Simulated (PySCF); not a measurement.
**From one method to the next for MgI**

Starting from one script, swap the method and compare what comes out for MgI.

The runs use PySCF 2.14.0; each script names its method and basis.

3 further runs of the same task are left out: 3 that didn't finish.

### 1 Where the work starts

MgI: 2 atoms, charge 0, spin multiplicity 2.

Bond lengths: Mg1–I2 2.354 Å.

### 2 The base run

input.py reads:

```python
from pyscf import gto, scf, mp

mol = gto.M(
    atom='Mg 0 0 0; I 0 0 2.354',
    basis='crenbl',
    ecp={'Mg': 'crenbl', 'I': 'crenbl'},
    charge=0,
    spin=1,
    symmetry=True,
    verbose=4,
)
mf = scf.UHF(mol)
mf.kernel()
mp.MP2(mf).kernel()
mf.dip_moment()
print('orbital energies (hartree):', [e[max(0, n-3):n+3].round(4) for e, n in zip(mf.mo_energy, mol.nelec)])
```

Command:

```
$ OMP_NUM_THREADS=1 python input.py
```

The program printed (excerpt; [...] marks lines left out):

```text
[lines on the frontier levels of each cycle are left out]
PySCF version 2.14.0

[INPUT] verbose = 4
[INPUT] num. atoms = 2
[INPUT] num. electrons = 27
[INPUT] charge = 0
[INPUT] spin (= nelec alpha-beta = 2S) = 1
[INPUT] symmetry True subgroup None
[INPUT] Mole.unit = angstrom
[INPUT] Symbol           X                Y                Z      unit          X                Y                Z       unit  Magmom
[INPUT]  1 Mg     0.000000000000   0.000000000000   0.000000000000 AA    0.000000000000   0.000000000000   0.000000000000 Bohr   0.0
[INPUT]  2 I      0.000000000000   0.000000000000   2.354000000000 AA    0.000000000000   0.000000000000   4.448415297226 Bohr   0.0

nuclear repulsion = 38.2158563536109
point group symmetry = Coov
symmetry origin: [0.        0.        3.6271694]
symmetry axis x: [1. 0. 0.]
symmetry axis y: [0. 1. 0.]
symmetry axis z: [0. 0. 1.]
num. orbitals of irrep A1 = 20
num. orbitals of irrep E1x = 11
num. orbitals of irrep E1y = 11
num. orbitals of irrep E2x = 4
num. orbitals of irrep E2y = 4
number of shells = 20
number of NR pGTOs = 50
number of NR cGTOs = 50
basis = crenbl
ecp = {'Mg': 'crenbl', 'I': 'crenbl'}

******** <class 'pyscf.scf.uhf_symm.SymAdaptedUHF'> ********
method = SymAdaptedUHF
initial guess = minao
damping factor = 0
level_shift factor = 0
DIIS = <class 'pyscf.scf.diis.CDIIS'>
diis_start_cycle = 1
diis_space = 8
diis_damp = 0
SCF conv_tol = 1e-09
SCF conv_tol_grad = None
SCF max_cycles = 50
direct_scf = True
direct_scf_tol = 1e-13
number electrons alpha = 14  beta = 13
Freeze 0 electrons in irreps []
    27 free electrons in irreps A1 E1x E1y E2x E2y
Set gradient conv threshold to 3.16228e-05
init E= -153.035639308783

cycle= 1 E= -171.733902448881  delta_E= -18.7  |g|=  1.3  |ddm|= 13.3
cycle= 2 E= -172.132580620486  delta_E= -0.399  |g|= 0.492  |ddm|= 10.3
cycle= 3 E= -172.19139103122  delta_E= -0.0588  |g|= 0.0184  |ddm|= 2.22
cycle= 4 E= -172.191773016416  delta_E= -0.000382  |g|= 0.00485  |ddm|= 0.161
cycle= 5 E= -172.191826104123  delta_E= -5.31e-05  |g|= 0.00152  |ddm|= 0.0558
cycle= 6 E= -172.191832760991  delta_E= -6.66e-06  |g|= 0.00072  |ddm|= 0.0145
cycle= 7 E= -172.191834483228  delta_E= -1.72e-06  |g|= 0.000233  |ddm|= 0.00839
cycle= 8 E= -172.191834638  delta_E= -1.55e-07  |g|= 3.84e-05  |ddm|= 0.00309
cycle= 9 E= -172.191834639995  delta_E= -1.99e-09  |g|= 1.06e-05  |ddm|= 0.000665
cycle= 10 E= -172.191834640131  delta_E= -1.36e-10  |g|= 3.46e-06  |ddm|= 0.000209
Extra cycle  E= -172.191834640144  delta_E= -1.36e-11  |g|= 1.71e-06  |ddm|= 4.88e-05
converged SCF energy = -172.191834640144  <S^2> = 0.75118369  2S+1 = 2.0011833

******** <class 'pyscf.mp.ump2.UMP2'> ********
nocc = (np.int64(14), np.int64(13)), nmo = (50, 50)
E(UMP2) = -172.528345333567  E_corr = -0.336510693423241
E(SCS-UMP2) = -172.507258165311  E_corr = -0.31542352516646
E_corr(same-spin) = -0.101987661855494
E_corr(oppo-spin) = -0.234523031567746
Dipole moment(X, Y, Z, Debye):  0.00000,  0.00000, -6.57678
orbital energies (hartree): [array([-0.3474, -0.3474, -0.2682,  0.0657,  0.4741,  0.6101]), array([-0.3892, -0.3439, -0.3439, -0.0156,  0.0911,  0.4917])]
```

It took 1.5 s on 1 thread of Intel Xeon Platinum 8259CL at 2.50GHz, shared host; peak memory 0.13 GiB.

Base result: E(SCF) = -172.191835 Eh, 10 cycles, E(MP2) − E(SCF) = -0.33651 Eh, ⟨S²⟩ = 0.751, μ = 6.58 D (of the SCF density).

The bond length is a typed value, not an optimised one.

### 3 TDHF

Variant 1 changes step after the SCF: mp2 → tddft; number of roots: none → 8.

Changes to input.py since step 2:

```diff
@@ -1,2 +1,2 @@
-from pyscf import gto, scf, mp
+from pyscf import gto, scf, tdscf
 
@@ -13,3 +13,6 @@
 mf.kernel()
-mp.MP2(mf).kernel()
+td = tdscf.TDHF(mf)
+td.nstates = 8
+td.kernel()
+td.analyze(verbose=3)
 mf.dip_moment()
```

Command:

```
$ OMP_NUM_THREADS=1 python input.py
```

The program printed (excerpt; [...] marks lines left out):

```text
[lines on the frontier levels of each cycle are left out]
[... 48 set-up lines left out, the same as in an earlier log ...]
init E= -153.035639308783

cycle= 1 E= -171.733902448881  delta_E= -18.7  |g|=  1.3  |ddm|= 13.3
cycle= 2 E= -172.132580620486  delta_E= -0.399  |g|= 0.492  |ddm|= 10.3
cycle= 3 E= -172.19139103122  delta_E= -0.0588  |g|= 0.0184  |ddm|= 2.22
cycle= 4 E= -172.191773016416  delta_E= -0.000382  |g|= 0.00485  |ddm|= 0.161
cycle= 5 E= -172.191826104123  delta_E= -5.31e-05  |g|= 0.00152  |ddm|= 0.0558
cycle= 6 E= -172.191832760991  delta_E= -6.66e-06  |g|= 0.00072  |ddm|= 0.0145
cycle= 7 E= -172.191834483228  delta_E= -1.72e-06  |g|= 0.000233  |ddm|= 0.00839
cycle= 8 E= -172.191834638  delta_E= -1.55e-07  |g|= 3.84e-05  |ddm|= 0.00309
cycle= 9 E= -172.191834639995  delta_E= -1.99e-09  |g|= 1.06e-05  |ddm|= 0.000665
cycle= 10 E= -172.191834640131  delta_E= -1.36e-10  |g|= 3.46e-06  |ddm|= 0.000209
Extra cycle  E= -172.191834640144  delta_E= -1.36e-11  |g|= 1.71e-06  |ddm|= 4.88e-05
converged SCF energy = -172.191834640144  <S^2> = 0.75118369  2S+1 = 2.0011833

******** <class 'pyscf.tdscf.uhf.TDHF'> for <class 'pyscf.scf.uhf_symm.SymAdaptedUHF'> ********
nstates = 8
deg_eia_thresh = 1.000e-03
wfnsym = None
conv_tol = 1e-05
eigh lindep = 1e-12
eigh level_shift = 0
eigh max_cycle = 100

Excitation energies (eV)
[4.14408286 4.14408286 5.05915083 5.33698763 7.50522276 7.50522276
 7.86796448 7.86796448]

** Excitation energies and oscillator strengths **
Excited State   1:  E1y      4.14408 eV    299.18 nm  f=0.0060
Excited State   2:  E1x      4.14408 eV    299.18 nm  f=0.0060
Excited State   3:   A1      5.05915 eV    245.07 nm  f=0.1193
Excited State   4:   A1      5.33699 eV    232.31 nm  f=0.1412
Excited State   5:  E1x      7.50522 eV    165.20 nm  f=0.0173
Excited State   6:  E1y      7.50522 eV    165.20 nm  f=0.0173
Excited State   7:  E1x      7.86796 eV    157.58 nm  f=0.0350
Excited State   8:  E1y      7.86796 eV    157.58 nm  f=0.0350
Dipole moment(X, Y, Z, Debye):  0.00000,  0.00000, -6.57678
orbital energies (hartree): [array([-0.3474, -0.3474, -0.2682,  0.0657,  0.4741,  0.6101]), array([-0.3892, -0.3439, -0.3439, -0.0156,  0.0911,  0.4917])]
```

Wall time 7.3 s (1 thread of Intel Xeon Platinum 8259CL at 2.50GHz, shared host); peak memory 0.17 GiB.

Result: E(SCF) = -172.191835 Eh (no change), 10 cycles, ⟨S²⟩ = 0.751, μ = 6.58 D, excitations 4.14, 4.14, 5.06, 5.34, 7.51 eV.

The absorption lines that the run found.

excitation energy (eV) (relative intensity): 4.14 (8), 5.06 (84), 5.34 (100), 7.51 (25), 7.87 (50)

### 4 Stability test

Variant 2 changes step after the SCF: mp2 → stability; point-group symmetry: on → off.

Changes to input.py since step 2:

```diff
@@ -1,2 +1,2 @@
-from pyscf import gto, scf, mp
+from pyscf import gto, scf
 
@@ -8,3 +8,2 @@
     spin=1,
-    symmetry=True,
     verbose=4,
@@ -13,3 +12,3 @@
 mf.kernel()
-mp.MP2(mf).kernel()
+mf.stability(internal=True, external=True)
 mf.dip_moment()
```

Command:

```
$ OMP_NUM_THREADS=1 python input.py
```

The program printed:

```text
[... 7 set-up lines left out, the same as in an earlier log ...]
[INPUT] symmetry False subgroup None
[... 12 set-up lines left out, the same as in an earlier log ...]
******** <class 'pyscf.scf.uhf.UHF'> ********
method = UHF
[... 14 set-up lines left out, the same as in an earlier log ...]
init E= -153.035639308783
[... the frontier-level lines of each cycle are left out ...]

cycle= 1 E= -171.733902448881  delta_E= -18.7  |g|=  1.3  |ddm|= 13.3
cycle= 2 E= -172.132580620486  delta_E= -0.399  |g|= 0.492  |ddm|= 10.3
cycle= 3 E= -172.19139103122  delta_E= -0.0588  |g|= 0.0184  |ddm|= 2.22
cycle= 4 E= -172.191773016415  delta_E= -0.000382  |g|= 0.00485  |ddm|= 0.161
cycle= 5 E= -172.191826104123  delta_E= -5.31e-05  |g|= 0.00152  |ddm|= 0.0558
cycle= 6 E= -172.191832760991  delta_E= -6.66e-06  |g|= 0.00072  |ddm|= 0.0145
cycle= 7 E= -172.191834483228  delta_E= -1.72e-06  |g|= 0.000233  |ddm|= 0.00839
cycle= 8 E= -172.191834638  delta_E= -1.55e-07  |g|= 3.84e-05  |ddm|= 0.00309
cycle= 9 E= -172.191834639995  delta_E= -1.99e-09  |g|= 1.06e-05  |ddm|= 0.000665
cycle= 10 E= -172.19183464013  delta_E= -1.36e-10  |g|= 3.46e-06  |ddm|= 0.000209
Extra cycle  E= -172.191834640144  delta_E= -1.39e-11  |g|= 1.71e-06  |ddm|= 4.88e-05
converged SCF energy = -172.191834640144  <S^2> = 0.75118369  2S+1 = 2.0011833
uhf_internal: lowest eigs of H = [0.30186493 0.30186883 0.35455197]
<class 'pyscf.scf.uhf.UHF'> wavefunction is stable in the internal stability analysis
uhf_real2complex: lowest eigs of H = [0.15304411 0.15305008 0.18873835]
<class 'pyscf.scf.uhf.UHF'> wavefunction is stable in the real -> complex stability analysis
uhf_external: lowest eigs of H = [7.11328576e-08 1.50544430e-01 1.50552817e-01]
<class 'pyscf.scf.uhf.UHF'> wavefunction is stable in the UHF/UKS -> GHF/GKS stability analysis
Dipole moment(X, Y, Z, Debye):  0.00000, -0.00000, -6.57678
orbital energies (hartree): [array([-0.3474, -0.3474, -0.2682,  0.0657,  0.4741,  0.6101]), array([-0.3892, -0.3439, -0.3439, -0.0156,  0.0911,  0.4917])]
```

Run time: 2.5 s. Hardware: 1 thread of Intel Xeon Platinum 8259CL at 2.50GHz, shared host.

Outcome: E(SCF) = -172.191835 Eh (no change), 10 cycles, ⟨S²⟩ = 0.751, μ = 6.58 D, internal stable; real -> complex stable; UHF/UKS -> GHF/GKS stable.

### 5 Gradient

Variant 3 changes step after the SCF: mp2 → gradient.

Changes to input.py since step 2:

```diff
@@ -1,2 +1,2 @@
-from pyscf import gto, scf, mp
+from pyscf import gto, scf
 
@@ -13,3 +13,3 @@
 mf.kernel()
-mp.MP2(mf).kernel()
+mf.nuc_grad_method().kernel()
 mf.dip_moment()
```

Command:

```
$ OMP_NUM_THREADS=1 python input.py
```

The program printed (excerpt; [...] marks lines left out):

```text
[lines on the frontier levels of each cycle are left out]
[... 48 set-up lines left out, the same as in an earlier log ...]
init E= -153.035639308783

cycle= 1 E= -171.733902448881  delta_E= -18.7  |g|=  1.3  |ddm|= 13.3
cycle= 2 E= -172.132580620486  delta_E= -0.399  |g|= 0.492  |ddm|= 10.3
cycle= 3 E= -172.19139103122  delta_E= -0.0588  |g|= 0.0184  |ddm|= 2.22
cycle= 4 E= -172.191773016416  delta_E= -0.000382  |g|= 0.00485  |ddm|= 0.161
cycle= 5 E= -172.191826104123  delta_E= -5.31e-05  |g|= 0.00152  |ddm|= 0.0558
cycle= 6 E= -172.191832760991  delta_E= -6.66e-06  |g|= 0.00072  |ddm|= 0.0145
cycle= 7 E= -172.191834483228  delta_E= -1.72e-06  |g|= 0.000233  |ddm|= 0.00839
cycle= 8 E= -172.191834638  delta_E= -1.55e-07  |g|= 3.84e-05  |ddm|= 0.00309
cycle= 9 E= -172.191834639995  delta_E= -1.99e-09  |g|= 1.06e-05  |ddm|= 0.000665
cycle= 10 E= -172.191834640131  delta_E= -1.36e-10  |g|= 3.46e-06  |ddm|= 0.000209
Extra cycle  E= -172.191834640144  delta_E= -1.36e-11  |g|= 1.71e-06  |ddm|= 4.88e-05
converged SCF energy = -172.191834640144  <S^2> = 0.75118369  2S+1 = 2.0011833

******** <class 'pyscf.grad.uhf.Gradients'> for <class 'pyscf.scf.uhf_symm.SymAdaptedUHF'> ********
unit = Eh/Bohr
--------------- SymAdaptedUHF gradients ---------------
         x                y                z
0 Mg     0.0000000000     0.0000000000     0.0603014301
1 I     0.0000000000     0.0000000000    -0.0603014301
----------------------------------------------
Dipole moment(X, Y, Z, Debye):  0.00000,  0.00000, -6.57678
orbital energies (hartree): [array([-0.3474, -0.3474, -0.2682,  0.0657,  0.4741,  0.6101]), array([-0.3892, -0.3439, -0.3439, -0.0156,  0.0911,  0.4917])]
```

Wall time 1.9 s (1 thread of Intel Xeon Platinum 8259CL at 2.50GHz, shared host).

Result: E(SCF) = -172.191835 Eh (no change), 10 cycles, ⟨S²⟩ = 0.751, μ = 6.58 D, gradient on the second atom -0.0603 Eh/bohr.

### 6 Hse06 (UKS)

Variant 4 changes functional: none (Hartree–Fock) → hse06; SCF type: UHF → UKS; step after the SCF: mp2 → analyze.

Changes to input.py since step 2:

```diff
@@ -1,2 +1,2 @@
-from pyscf import gto, scf, mp
+from pyscf import gto, dft
 
@@ -11,5 +11,5 @@
 )
-mf = scf.UHF(mol)
+mf = dft.UKS(mol, xc='hse06')
 mf.kernel()
-mp.MP2(mf).kernel()
+mf.mulliken_pop()
 mf.dip_moment()
```

Command:

```
$ OMP_NUM_THREADS=1 python input.py
```

The program printed:

```text
[lines on the frontier levels of each cycle are left out]
[... 30 set-up lines left out, the same as in an earlier log ...]
******** <class 'pyscf.dft.uks_symm.SymAdaptedUKS'> ********
method = SymAdaptedUKS
[... 13 set-up lines left out, the same as in an earlier log ...]
XC library pyscf.dft.libxc version 7.0.0
    S. Lehtola, C. Steigemann, M. J.T. Oliveira, and M. A.L. Marques.,  SoftwareX 7, 1–5 (2018)
XC functionals = hse06
    J. Heyd, G. E. Scuseria, and M. Ernzerhof.,  J. Chem. Phys. 118, 8207 (2003)
    J. Heyd, G. E. Scuseria, and M. Ernzerhof.,  J. Chem. Phys. 124, 219906 (2006)
    A. V. Krukau, O. A. Vydrov, A. F. Izmaylov, and G. E. Scuseria.,  J. Chem. Phys. 125, 224106 (2006)
radial grids:
    Treutler-Ahlrichs [JCP 102, 346 (1995); DOI:10.1063/1.469408] (M4) radial grids
[... 1 set-up line left out, the same as in an earlier log ...]
becke partition: Becke, JCP 88, 2547 (1988); DOI:10.1063/1.454033
pruning grids: <function nwchem_prune>
grids dens level: 3
symmetrized grids: True
atomic radii adjust function: <function treutler_atomic_radii_adjust>
small_rho_cutoff = 0
[... 3 set-up lines left out, the same as in an earlier log ...]
tot grids = 40544
init E= -155.584956901303

cycle= 1 E= -173.525972708238  delta_E= -17.9  |g|= 1.73  |ddm|=  8.8

cycle= 2 E= -173.588001269342  delta_E= -0.062  |g|= 1.26  |ddm|= 20.7
cycle= 3 E= -174.388637140837  delta_E= -0.801  |g|= 0.213  |ddm|=   10
cycle= 4 E= -174.425930152692  delta_E= -0.0373  |g|= 0.0463  |ddm|=  2.3
cycle= 5 E= -174.426659512403  delta_E= -0.000729  |g|= 0.0137  |ddm|= 0.155
cycle= 6 E= -174.426748081793  delta_E= -8.86e-05  |g|= 0.00178  |ddm|= 0.104
cycle= 7 E= -174.426750472181  delta_E= -2.39e-06  |g|= 0.000253  |ddm|= 0.0109
cycle= 8 E= -174.426750573507  delta_E= -1.01e-07  |g|= 8.6e-05  |ddm|= 0.00222
cycle= 9 E= -174.426750576446  delta_E= -2.94e-09  |g|= 2.11e-05  |ddm|= 0.000479
cycle= 10 E= -174.426750576599  delta_E= -1.53e-10  |g|= 1.28e-05  |ddm|= 0.000106
Extra cycle  E= -174.426750576603  delta_E= -3.75e-12  |g|= 1.24e-05  |ddm|= 2.26e-05
converged SCF energy = -174.426750576603  <S^2> = 0.75039527  2S+1 = 2.0003952
 ** Mulliken pop       alpha | beta **
pop of  0 Mg 2s       -0.04092 | -0.03979
pop of  0 Mg 3s        0.65969 | 0.64743
pop of  0 Mg 4s        0.35496 | 0.37527
pop of  0 Mg 5s        0.14922 | 0.11539
pop of  0 Mg 6s        0.86607 | 0.12958
pop of  0 Mg 7s        0.07072 | -0.00771
pop of  0 Mg 2px       0.04799 | 0.04807
pop of  0 Mg 2py       0.04799 | 0.04807
pop of  0 Mg 2pz       0.04884 | 0.04830
pop of  0 Mg 3px       0.34081 | 0.34101
pop of  0 Mg 3py       0.34081 | 0.34101
pop of  0 Mg 3pz       0.34559 | 0.34234
pop of  0 Mg 4px       0.46639 | 0.46762
pop of  0 Mg 4py       0.46639 | 0.46762
pop of  0 Mg 4pz       0.46781 | 0.46746
pop of  0 Mg 5px       0.14683 | 0.14524
pop of  0 Mg 5py       0.14683 | 0.14524
pop of  0 Mg 5pz       0.16097 | 0.15173
pop of  1 I 5s       -1.20327 | -1.19971
pop of  1 I 6s        1.59466 | 1.59309
pop of  1 I 7s        0.58478 | 0.62115
pop of  1 I 5px      -0.04949 | -0.04919
pop of  1 I 5py      -0.04949 | -0.04919
pop of  1 I 5pz      -0.05272 | -0.03954
pop of  1 I 6px       0.42782 | 0.42510
pop of  1 I 6py       0.42782 | 0.42510
pop of  1 I 6pz       0.45071 | 0.35047
pop of  1 I 7px       0.61889 | 0.62144
pop of  1 I 7py       0.61889 | 0.62144
pop of  1 I 7pz       0.53999 | 0.44026
pop of  1 I 4dxy      0.23380 | 0.23389
pop of  1 I 4dyz      0.23309 | 0.23343
pop of  1 I 4dz^2     0.23304 | 0.23352
pop of  1 I 4dxz      0.23309 | 0.23343
pop of  1 I 4dx2-y2    0.23380 | 0.23389
pop of  1 I 5dxy      0.26814 | 0.26819
pop of  1 I 5dyz      0.26766 | 0.26789
pop of  1 I 5dz^2     0.26738 | 0.26751
pop of  1 I 5dxz      0.26766 | 0.26789
pop of  1 I 5dx2-y2    0.26814 | 0.26819
pop of  1 I 6dxy      0.41899 | 0.41901
pop of  1 I 6dyz      0.41865 | 0.41888
pop of  1 I 6dz^2     0.41834 | 0.41858
pop of  1 I 6dxz      0.41865 | 0.41888
pop of  1 I 6dx2-y2    0.41899 | 0.41901
pop of  1 I 7dxy      0.07907 | 0.07891
pop of  1 I 7dyz      0.08137 | 0.08052
pop of  1 I 7dz^2     0.08412 | 0.08465
pop of  1 I 7dxz      0.08137 | 0.08052
pop of  1 I 7dx2-y2    0.07907 | 0.07891
In total            14.00000 | 13.00000
 ** Mulliken atomic charges   ( Nelec_alpha | Nelec_beta ) **
charge of  0Mg =      0.67911  (     5.08701      4.23388 )
charge of  1I =     -0.67911  (     8.91299      8.76612 )
Dipole moment(X, Y, Z, Debye):  0.00000,  0.00000, -5.62916
orbital energies (hartree): [array([-0.2412, -0.2412, -0.185 ,  0.0076,  0.3229,  0.4235]), array([-0.2945, -0.2385, -0.2385, -0.124 ,  0.0309,  0.3375])]
```

Wall time 5 s (1 thread of Intel Xeon Platinum 8259CL at 2.50GHz, shared host).

Outcome: E(SCF) = -174.426751 Eh, 10 cycles, ⟨S²⟩ = 0.750, μ = 5.63 D.

### 7 Comparison

```csv
run,E(SCF) (hartree),from base (eV),cycles,"gap, α spin (eV)",SCF dipole (D),after the SCF
base,-172.191835,0,10,9.09,6.58,MP2 correlation -9.157 eV
TDHF,-172.191835,0.0000,10,9.09,6.58,lowest root found 4.14 eV
stability test,-172.191835,0.0000,10,9.09,6.58,stable
gradient,-172.191835,0.0000,10,9.09,6.58,n/a
hse06 (UKS),-174.426751,not comparable,10,5.24,5.63,n/a
```

Wall time on 1 thread of Intel Xeon Platinum 8259CL at 2.50GHz, shared host, start-up included: base 1.5 s; TDHF 7.3 s; stability test 2.5 s; gradient 1.9 s; hse06 (UKS) 5 s.

What this shows: Total energies of different functionals can't be compared with each other; differences within one functional can. The dearest run is “TDHF”, at 7.3 s against 1.5 s.
